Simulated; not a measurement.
The system is TiAs.

```
As Ti
1.0
     3.68019    0.00000    0.00000
    -1.84009    3.18714    0.00000
     0.00000    0.00000    6.02367
As Ti
2 2
Cartesian
  0.0000 2.1248 1.5059
  1.8401 1.0624 4.5178
  0.0000 0.0000 0.0000
  0.0000 0.0000 3.0118
```

The cell is a database's computed one.

A run of the program on this cell left the log below. Logs are shortened: lines on timing, memory, paths and dates and some standing lists are left out, and cuts for length are marked.

```text
Warning: RAYON_NUM_THREADS=2 ignored (pool sized by the plan → 2); use --threads N
scf.n_extra_bands = 10 over 54 filled bands (N_el = 54.0): the run solves 64 bands
Engine: dft, aarch64-unknown-linux-gnu
Pseudopotentials: kind: paw_fr
Pseudopotential: As, paw_fr, valence charge 15, recommended cutoff 500 eV (meta_gga), As.paw#standard-fr
Pseudopotential: Ti, paw_fr, valence charge 12, recommended cutoff 500 eV (meta_gga), Ti.paw#standard-fr
Functional definition: r2SCAN
  parameter k0 = 0.174
  parameter k1 = 0.065
  parameter a1 = 4.9479
  exchange = r2scan_x(k0 = k0, k1 = k1, a1 = a1)
  correlation = r2scan_c
non-collinear run that drives no moment, with spin-orbit: no starting moment large enough to seed its density (crystal.atoms[].spin), no starting occupations that ask for one, no magnetisation constraint and no magnetic field, so the semilocal B_xc is pinned to zero
[... 59 lines left out ...]
  E_core_change = -3.388823  (= ΣΔE_core)
  E_smearing   = -0.035202  (= −TS)
  E_closure    = -0.000000  (closes the sum)
  Σ components = -14734.598877   (vs F -14734.598877, Δ=0.00e0)
--- Forces (eV/Å), atoms counted from 1 ---
  atom   1  As     0.00000000    -0.00000000     0.00000000
  atom   2  As     0.00000000     0.00000000     0.00000000
  atom   3  Ti     0.00000000     0.00000000    -0.00000000
  atom   4  Ti    -0.00000000     0.00000000     0.00000000
  max |Σ_I F_I| component: 1.73e-18 eV/Å
--- Stress (GPa, compression-positive) ---
       -0.317982       0.000000       0.000000
       -0.000000      -0.317982       0.000000
        0.000000       0.000000       0.234598
  P = ⅓ Tr σ = -0.1338 GPa (-1.338 kbar)
--- Band table (eV; the first three rows and the last of 30) ---
  k-point 0: bands = ["-46.4894", "-46.4894", "-46.4600", "-46.4600", "-23.2082", "-23.2082", "-23.2013", "-23.2013", "-23.2003", "-23.2003", "-23.1893", "-23.1893", "-22.5083", "-22.5083", "-22.5021", "-22.5021", "-22.4942", "-22.4942", "-22.4730", "-22.4730", "-22.4692", "-22.4692", "-22.4567", "-22.4567", "-22.1098", "-22.1098", "-22.0561", "-22.0561", "-21.5153", "-21.5153", "-21.5005", "-21.5005", "-21.4750", "-21.4750", "-21.2870", "-21.2870", "-0.1329", "-0.1329", "2.0737", "2.0737", "7.0249", "7.0249", "10.1734", "10.1734", "10.2779", "10.2779", "11.9051", "11.9051", "13.2241", "13.2241", "13.2292", "13.2292", "13.2892", "13.2892", "13.3137", "13.3137", "13.7489", "13.7489", "14.1258", "14.1258", "14.1537", "14.1537", "14.9813", "14.9813"]
  k-point 1: bands = ["-46.4866", "-46.4866", "-46.4628", "-46.4628", "-23.2075", "-23.2075", "-23.2011", "-23.2011", "-23.2002", "-23.2002", "-23.1905", "-23.1905", "-22.5071", "-22.5071", "-22.5021", "-22.5021", "-22.4922", "-22.4922", "-22.4751", "-22.4751", "-22.4682", "-22.4682", "-22.4580", "-22.4580", "-22.1029", "-22.1029", "-22.0598", "-22.0598", "-21.5114", "-21.5114", "-21.4828", "-21.4828", "-21.4788", "-21.4788", "-21.3098", "-21.3098", "0.0156", "0.0156", "1.7461", "1.7461", "7.5722", "7.5722", "10.3254", "10.3254", "10.4295", "10.4295", "11.5921", "11.5921", "12.4434", "12.4434", "12.5271", "12.5271", "13.3373", "13.3373", "13.3396", "13.3396", "13.7612", "13.7612", "14.3615", "14.3615", "14.4006", "14.4006", "15.3454", "15.3454"]
  k-point 2: bands = ["-46.4793", "-46.4793", "-46.4702", "-46.4702", "-23.2056", "-23.2056", "-23.2031", "-23.2031", "-23.1972", "-23.1972", "-23.1935", "-23.1935", "-22.5046", "-22.5046", "-22.5026", "-22.5026", "-22.4869", "-22.4869", "-22.4804", "-22.4804", "-22.4653", "-22.4653", "-22.4614", "-22.4614", "-22.0870", "-22.0870", "-22.0706", "-22.0706", "-21.5013", "-21.5013", "-21.4889", "-21.4889", "-21.4336", "-21.4336", "-21.3673", "-21.3673", "0.4413", "0.4413", "1.0753", "1.0753", "8.8717", "8.8717", "10.4095", "10.4095", "10.7749", "10.7749", "10.8769", "10.8769", "11.4997", "11.4997", "11.5958", "11.5958", "13.6461", "13.6461", "13.6469", "13.6469", "14.0055", "14.0055", "14.0705", "14.0705", "14.0774", "14.0774", "14.8468", "14.8468"]
  k-point 29: bands = ["-46.4742", "-46.4742", "-46.4654", "-46.4654", "-23.2068", "-23.2068", "-23.2046", "-23.2046", "-23.1919", "-23.1919", "-23.1899", "-23.1899", "-22.5323", "-22.5323", "-22.4900", "-22.4900", "-22.4774", "-22.4774", "-22.4690", "-22.4690", "-22.4625", "-22.4625", "-22.4558", "-22.4558", "-22.1339", "-22.1339", "-22.0899", "-22.0899", "-21.5585", "-21.5585", "-21.5360", "-21.5360", "-21.4199", "-21.4199", "-21.3547", "-21.3547", "2.1321", "2.1321", "2.1425", "2.1425", "8.1137", "8.1137", "8.3192", "8.3192", "9.2209", "9.2209", "9.7659", "9.7659", "10.3912", "10.3912", "10.4212", "10.4212", "13.5732", "13.5732", "13.7272", "13.7272", "14.3027", "14.3027", "14.6783", "14.6783", "14.8681", "14.8681", "15.0965", "15.0965"]
```

Task: What input gives this log?

Result: Band structure with r2SCAN, spin-orbit coupling, no magnetisation. The files as run (others can give the same):

input.yaml
```yaml
crystal:
  lattice:
    - [3.6801875022, 0.0, 0.0]
    - [-1.8400937511, 3.1871358676, 0.0]
    - [0.0, 0.0, 6.02366704]
  atoms:
    - { symbol: As, position: [0.3333333333, 0.6666666667, 0.25] }
    - { symbol: As, position: [0.6666666667, 0.3333333333, 0.75] }
    - { symbol: Ti, position: [0.0, 0.0, 0.0] }
    - { symbol: Ti, position: [0.0, 0.0, 0.5] }
hamiltonian:
  xc: r2scan
  pseudopotentials: { kind: paw_fr }
magnetization:
  noncollinear: true
  spin_orbit: true
kpoints:
  mp_grid: { grid: [8, 8, 5] }
  band_path:
    path:
      - [[0.0, 0.0, 0.0], [0.5, 0.0, 0.0], [0.3333333333, 0.3333333333, 0.0], [0.0, 0.0, 0.0], [0.0, 0.0, 0.5], [0.5, 0.0, 0.5], [0.3333333333, 0.3333333333, 0.5], [0.0, 0.0, 0.5]]
      - [[0.5, 0.0, 0.5], [0.5, 0.0, 0.0]]
      - [[0.3333333333, 0.3333333333, 0.0], [0.3333333333, 0.3333333333, 0.5]]
    npoints: 14
scf:
  occupations: { method: fermi_dirac, width: 0.05 }
  n_extra_bands: 10
output:
  forces: true
  stress: true
  eigenvalues: true
  fatbands: false
  write_density: true
  write_potential: true
  elf: true
  volumetric_format: npy
```

Potentials or basis: built-in PAW.
Run with:
```bash
$ dft run input.yaml --threads 2 --pin off --max-ram 5632MiB --backend cpu --events-out ev --progress --plain --runs-dir out
```

Caveat: the PAW data sets come from PBE, with cores solved anew for the run's functional, which leaves a small shift of forces and pressure.

Run time: the r2SCAN band structure with spin-orbit coupling behind this (4 atoms in its input) took 87 s of wall time on 2 threads of Arm Neoverse V2, with a peak memory of 1.2 GiB. The host was shared, and the program was a development build.
